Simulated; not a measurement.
# C2H3F3Te: one molecule under many settings, part 2 of 2

Gaussian basis; the settings change from run to run. Earlier steps stand in the parts before.

## 6. SVWN5/def2-TZVPP

Options: charge -1, multiplicity 2, atoms shaken by 0.15 Å, relativity set to scalar, the search for lower states set to full.

File in.yaml:

```yaml
crystal:
  periodic: [false, false, false]
  atoms:
    - {symbol: C, position_ang: [-0.043775, -1.203157, 0.870687]}
    - {symbol: Te, position_ang: [1.568040, -0.478026, 0.108915]}
    - {symbol: C, position_ang: [0.416637, 1.467465, -1.010522]}
    - {symbol: F, position_ang: [-0.427602, 0.610923, -1.765119]}
    - {symbol: F, position_ang: [1.435812, 2.208877, -1.301602]}
    - {symbol: F, position_ang: [-0.568436, 2.110423, -0.035074]}
    - {symbol: H, position_ang: [-0.143191, -2.136500, 1.611932]}
    - {symbol: H, position_ang: [-0.659912, -1.377823, 0.012775]}
    - {symbol: H, position_ang: [-0.695388, -0.413645, 1.687917]}
basis:
  gaussian: {orbitals: def2-TZVPP}
total_charge: -1
magnetization: {spin_polarized: true, initial_magnetization: 1}
hamiltonian: {xc: {name: SVWN5}, pseudopotentials: {relativity: scalar}}
scf: {lower_state_search: full}
output: {forces: true}
```

Started as:

```sh
> dft run in.yaml --threads 4 --pin off --events-out ev --progress --plain --max-ram 10444MiB
```

Output, cut to the lines that bear on the results:

```text
Functional definition: SVWN5
  name "SVWN5"
  cite "Dirac, Proc. Camb. Phil. Soc. 26, 376 (1930) doi:10.1017/S0305004100016108"
  cite "Slater, Phys. Rev. 81, 385 (1951) doi:10.1103/PhysRev.81.385"
  cite "Vosko, Wilk & Nusair, Can. J. Phys. 58, 1200 (1980) doi:10.1139/p80-159"
[...]
1391 factors; their error is unknown
[...]
mean field -17494.40931507 eV, -642.9076841924 hartree, gradient 2.8e-5 eV, S^2 0.752613; 10 other end points of the search recorded, 0 dependent functions left out
[...]
reference -17494.40934907 eV, -642.9076854419 hartree; 34, 33 occupied and 213, 214 virtual orbitals, 1391 factors
Total energy: -17494.40934907 eV, -642.9076854419 hartree
Relativity: scalar
Atom 0 at    -0.043775    -1.203157     0.870687 Å, force    -5.354349    -0.705224     5.397874 eV/Å
Atom 1 at     1.568040    -0.478026     0.108915 Å, force     5.062063     0.980714    -0.877456 eV/Å
Atom 2 at     0.416637     1.467465    -1.010522 Å, force    -3.509048    -3.270518     5.077268 eV/Å
Atom 3 at    -0.427602     0.610923    -1.765119 Å, force     1.175471     2.655241    -0.752511 eV/Å
Atom 4 at     1.435812     2.208877    -1.301602 Å, force    -0.552628     1.176777    -1.815915 eV/Å
Atom 5 at    -0.568436     2.110423    -0.035074 Å, force     2.109433    -0.340040    -2.705978 eV/Å
Atom 6 at    -0.143191    -2.136500     1.611932 Å, force     0.883177     1.376826    -1.706614 eV/Å
Atom 7 at    -0.659912    -1.377823     0.012775 Å, force    -1.233106    -0.342525    -0.309979 eV/Å
Atom 8 at    -0.695388    -0.413645     1.687917 Å, force     1.418987    -1.531251    -2.306689 eV/Å
Dipole moment:    -0.150663     0.154733    -0.243779 e Å
```

Wall time 17 s (4 threads of Arm Neoverse V1, shared host); peak memory 0.78 GiB.

Largest force 7.636 eV/Å, ⟨S²⟩ 0.753.

## 7. SVWN5/def2-TZVP

Set apart from the defaults: multiplicity 3, restricted open-shell orbitals, relativity set to none, high accuracy.

File in.yaml:

```yaml
crystal:
  periodic: [false, false, false]
  atoms:
    - {symbol: C, position_ang: [-0.344269, -1.258068, 0.895624]}
    - {symbol: Te, position_ang: [1.451969, -0.448520, 0.077048]}
    - {symbol: C, position_ang: [0.387211, 1.188287, -0.862962]}
    - {symbol: F, position_ang: [-0.525569, 0.764500, -1.742776]}
    - {symbol: F, position_ang: [1.253037, 1.966447, -1.516601]}
    - {symbol: F, position_ang: [-0.259379, 1.951825, 0.023475]}
    - {symbol: H, position_ang: [-0.056112, -2.149154, 1.451845]}
    - {symbol: H, position_ang: [-1.021761, -1.528567, 0.089591]}
    - {symbol: H, position_ang: [-0.796728, -0.533151, 1.567655]}
basis:
  gaussian: {orbitals: def2-TZVP}
magnetization: {spin_polarized: false, initial_magnetization: 2}
hamiltonian: {xc: {name: SVWN5}, pseudopotentials: {relativity: none}}
accuracy: high
output: {forces: true}
```

Launched as before.

Output, cut to the lines that bear on the results:

```text
Functional definition: SVWN5
  name "SVWN5"
  cite "Dirac, Proc. Camb. Phil. Soc. 26, 376 (1930) doi:10.1017/S0305004100016108"
  cite "Slater, Phys. Rev. 81, 385 (1951) doi:10.1103/PhysRev.81.385"
  cite "Vosko, Wilk & Nusair, Can. J. Phys. 58, 1200 (1980) doi:10.1139/p80-159"
[...]
4150 factors; integrals over basis functions are off by at most 2.9e-8 eV
[...]
mean field -17487.01989332 eV, -642.6361279517 hartree, gradient 4.4e-8 eV, S^2 2.000000; 4 other end points of the search recorded, 0 dependent functions left out
[...]
reference -17487.01989667 eV, -642.6361280748 hartree; 34, 32 occupied and 189, 191 virtual orbitals, 4150 factors
Total energy: -17487.01989667 eV, -642.6361280748 hartree
Atom 0 at    -0.344269    -1.258068     0.895624 Å, force    -0.442216     0.291667    -0.128934 eV/Å
Atom 1 at     1.451969    -0.448520     0.077048 Å, force     3.015467    -1.751774     0.720088 eV/Å
Atom 2 at     0.387211     1.188287    -0.862962 Å, force    -1.596770     1.120918    -0.511650 eV/Å
Atom 3 at    -0.525569     0.764500    -1.742776 Å, force    -0.256590    -0.101687    -0.483220 eV/Å
Atom 4 at     1.253037     1.966447    -1.516601 Å, force    -0.015830    -0.245199     0.167354 eV/Å
Atom 5 at    -0.259379     1.951825     0.023475 Å, force    -0.136761     0.437791     0.317249 eV/Å
Atom 6 at    -0.056112    -2.149154     1.451845 Å, force     0.280572    -0.133386     0.047089 eV/Å
Atom 7 at    -1.021761    -1.528567     0.089591 Å, force    -0.465126     0.008457    -0.334850 eV/Å
Atom 8 at    -0.796728    -0.533151     1.567655 Å, force    -0.382746     0.373213     0.206874 eV/Å
Dipole moment:    -0.104872    -0.321004     0.232111 e Å
```

It took 21 s on 4 threads of Arm Neoverse V1, shared host; peak memory 1.4 GiB.

Largest force 3.561 eV/Å, dipole 1.97 D.

## 8. RPBE/def2-TZVPD

Options: coordinates scaled by 1.05, D3(BJ) dispersion, relativity set to scalar.

File in.yaml:

```yaml
crystal:
  periodic: [false, false, false]
  atoms:
    - {symbol: C, position_ang: [-0.361483, -1.320971, 0.940405]}
    - {symbol: Te, position_ang: [1.524567, -0.470946, 0.080901]}
    - {symbol: C, position_ang: [0.406572, 1.247701, -0.906110]}
    - {symbol: F, position_ang: [-0.551847, 0.802725, -1.829915]}
    - {symbol: F, position_ang: [1.315689, 2.064770, -1.592431]}
    - {symbol: F, position_ang: [-0.272348, 2.049417, 0.024649]}
    - {symbol: H, position_ang: [-0.058917, -2.256612, 1.524438]}
    - {symbol: H, position_ang: [-1.072849, -1.604995, 0.094070]}
    - {symbol: H, position_ang: [-0.836564, -0.559808, 1.646038]}
basis:
  gaussian: {orbitals: def2-TZVPD}
hamiltonian: {xc: {name: RPBE}, dispersion: d3bj, pseudopotentials: {relativity: scalar}}
output: {forces: true}
```

Same command.

Output, cut to the lines that bear on the results:

```text
Functional definition: RPBE
  name "RPBE"
  cite "Hammer, Hansen & Nørskov, Phys. Rev. B 59, 7413 (1999) doi:10.1103/PhysRevB.59.7413"
  cite "Perdew, Burke & Ernzerhof, Phys. Rev. Lett. 77, 3865 (1996) doi:10.1103/PhysRevLett.77.3865"
[...]
1541 factors; their error is unknown
[...]
mean field -17579.39620117 eV, -646.0308946504 hartree, gradient 5.5e-5 eV, S^2 0.000000; 0 other end points of the search recorded, 0 dependent functions left out
[...]
reference -17579.39626432 eV, -646.0308969709 hartree; 33, 33 occupied and 247, 247 virtual orbitals, 1541 factors
Total energy: -17580.44229569 eV, -646.0693379147 hartree
Relativity: scalar
Atom 0 at    -0.361483    -1.320971     0.940405 Å, force    -0.412949    -0.220930     0.211598 eV/Å
Atom 1 at     1.524567    -0.470946     0.080901 Å, force    -1.469503     0.421700    -0.060107 eV/Å
Atom 2 at     0.406572     1.247701    -0.906110 Å, force    -0.194907     0.295777    -0.169366 eV/Å
Atom 3 at    -0.551847     0.802725    -1.829915 Å, force     1.023680     0.529855     0.985382 eV/Å
Atom 4 at     1.315689     2.064770    -1.592431 Å, force    -1.018621    -0.868044     0.737032 eV/Å
Atom 5 at    -0.272348     2.049417     0.024649 Å, force     0.718008    -0.833862    -1.043428 eV/Å
Atom 6 at    -0.058917    -2.256612     1.524438 Å, force    -0.247684     1.137068    -0.728014 eV/Å
Atom 7 at    -1.072849    -1.604995     0.094070 Å, force     0.942036     0.393114     0.959830 eV/Å
Atom 8 at    -0.836564    -0.559808     1.646038 Å, force     0.659941    -0.854678    -0.892926 eV/Å
Dipole moment:     0.004952    -0.448149     0.301001 e Å
```

It took 4.9 s on 4 threads of Arm Neoverse V1, shared host.

Largest force 1.530 eV/Å, dipole 2.59 D.

## 9. rPW86-PBE/def2-TZVPD

File in.yaml:

```yaml
crystal:
  periodic: [false, false, false]
  atoms:
    - {symbol: C, position_ang: [-0.344269, -1.258068, 0.895624]}
    - {symbol: Te, position_ang: [1.451969, -0.448520, 0.077048]}
    - {symbol: C, position_ang: [0.387211, 1.188287, -0.862962]}
    - {symbol: F, position_ang: [-0.525569, 0.764500, -1.742776]}
    - {symbol: F, position_ang: [1.253037, 1.966447, -1.516601]}
    - {symbol: F, position_ang: [-0.259379, 1.951825, 0.023475]}
    - {symbol: H, position_ang: [-0.056112, -2.149154, 1.451845]}
    - {symbol: H, position_ang: [-1.021761, -1.528567, 0.089591]}
    - {symbol: H, position_ang: [-0.796728, -0.533151, 1.567655]}
basis:
  gaussian: {orbitals: def2-TZVPD}
hamiltonian: {xc: {name: rPW86-PBE}}
output: {forces: true}
```

Launched as before.

Output, cut to the lines that bear on the results:

```text
Functional definition: rPW86-PBE
  name "rPW86-PBE"
  cite "Murray, Lee & Langreth, J. Chem. Theory Comput. 5, 2754 (2009) doi:10.1021/ct900365q"
  cite "Perdew, Burke & Ernzerhof, Phys. Rev. Lett. 77, 3865 (1996) doi:10.1103/PhysRevLett.77.3865"
  parent pbe
[...]
1541 factors; their error is unknown
[...]
mean field -17595.49855256 eV, -646.6226451492 hartree, gradient 4.3e-5 eV, S^2 0.000000; 0 other end points of the search recorded, 0 dependent functions left out
[...]
reference -17595.49869441 eV, -646.6226503621 hartree; 33, 33 occupied and 247, 247 virtual orbitals, 1541 factors
Total energy: -17595.49869441 eV, -646.6226503621 hartree
Atom 0 at    -0.344269    -1.258068     0.895624 Å, force    -0.349333    -0.172624     0.169236 eV/Å
Atom 1 at     1.451969    -0.448520     0.077048 Å, force     0.849246    -0.292063     0.067523 eV/Å
Atom 2 at     0.387211     1.188287    -0.862962 Å, force     0.342559    -0.522441     0.299524 eV/Å
Atom 3 at    -0.525569     0.764500    -1.742776 Å, force    -0.940352    -0.468435    -0.910697 eV/Å
Atom 4 at     1.253037     1.966447    -1.516601 Å, force     0.925489     0.771258    -0.658069 eV/Å
Atom 5 at    -0.259379     1.951825     0.023475 Å, force    -0.660712     0.778362     0.943740 eV/Å
Atom 6 at    -0.056112    -2.149154     1.451845 Å, force     0.008492    -0.105126     0.069526 eV/Å
Atom 7 at    -1.021761    -1.528567     0.089591 Å, force    -0.099534    -0.046854    -0.068202 eV/Å
Atom 8 at    -0.796728    -0.533151     1.567655 Å, force    -0.075855     0.057922     0.087419 eV/Å
Dipole moment:    -0.048725    -0.368529     0.255559 e Å
```

Run time: 11 s. Hardware: 4 threads of Arm Neoverse V1, shared host.

Largest force 1.390 eV/Å, dipole 2.17 D.

## 10. The runs in one table

```
               level  charge  multiplicity               geometry  functions  energy (eV)   time
  B3LYP/x2c-TZVPPall       0             1  relaxed, point charge        257  -195159.829  4.6 s
   B2PLYP/def2-TZVPP       0             1   shaken, point charge        247   -17560.055   48 s
   HSE06/def2-mTZVPP       0             1                 shaken        161   -17556.874  3.4 s
r2SCAN0/ANO-RCC-VTZP       0             3                relaxed        260  -195138.163   65 s
    SVWN5/def2-TZVPP      -1             2                 shaken        247   -17494.409   17 s
     SVWN5/def2-TZVP       0             3                relaxed        223   -17487.020   21 s
     RPBE/def2-TZVPD       0             1                 scaled        280   -17580.442  4.9 s
rPW86-PBE/def2-TZVPD       0             1                relaxed        280   -17595.499   11 s
```

## 11. Summary of results

What follows sums up all 2 parts.

```
quantity                       value
    runs                           8
quickest    HSE06/def2-mTZVPP, 3.4 s
 slowest  r2SCAN0/ANO-RCC-VTZP, 65 s
```

The runs differ in state or geometry as well as level, so their energies can't be set against each other. Run time spans a factor of 19, from HSE06/def2-mTZVPP to r2SCAN0/ANO-RCC-VTZP. The jobs differ in tasks and options as well as level. At the PBE0-D4/def2-TZVP geometry and in the same state, the sound runs without point charges leave forces up to 1.39 eV/Å (rPW86-PBE/def2-TZVPD), against 8.9 eV/Å where the atoms were moved.
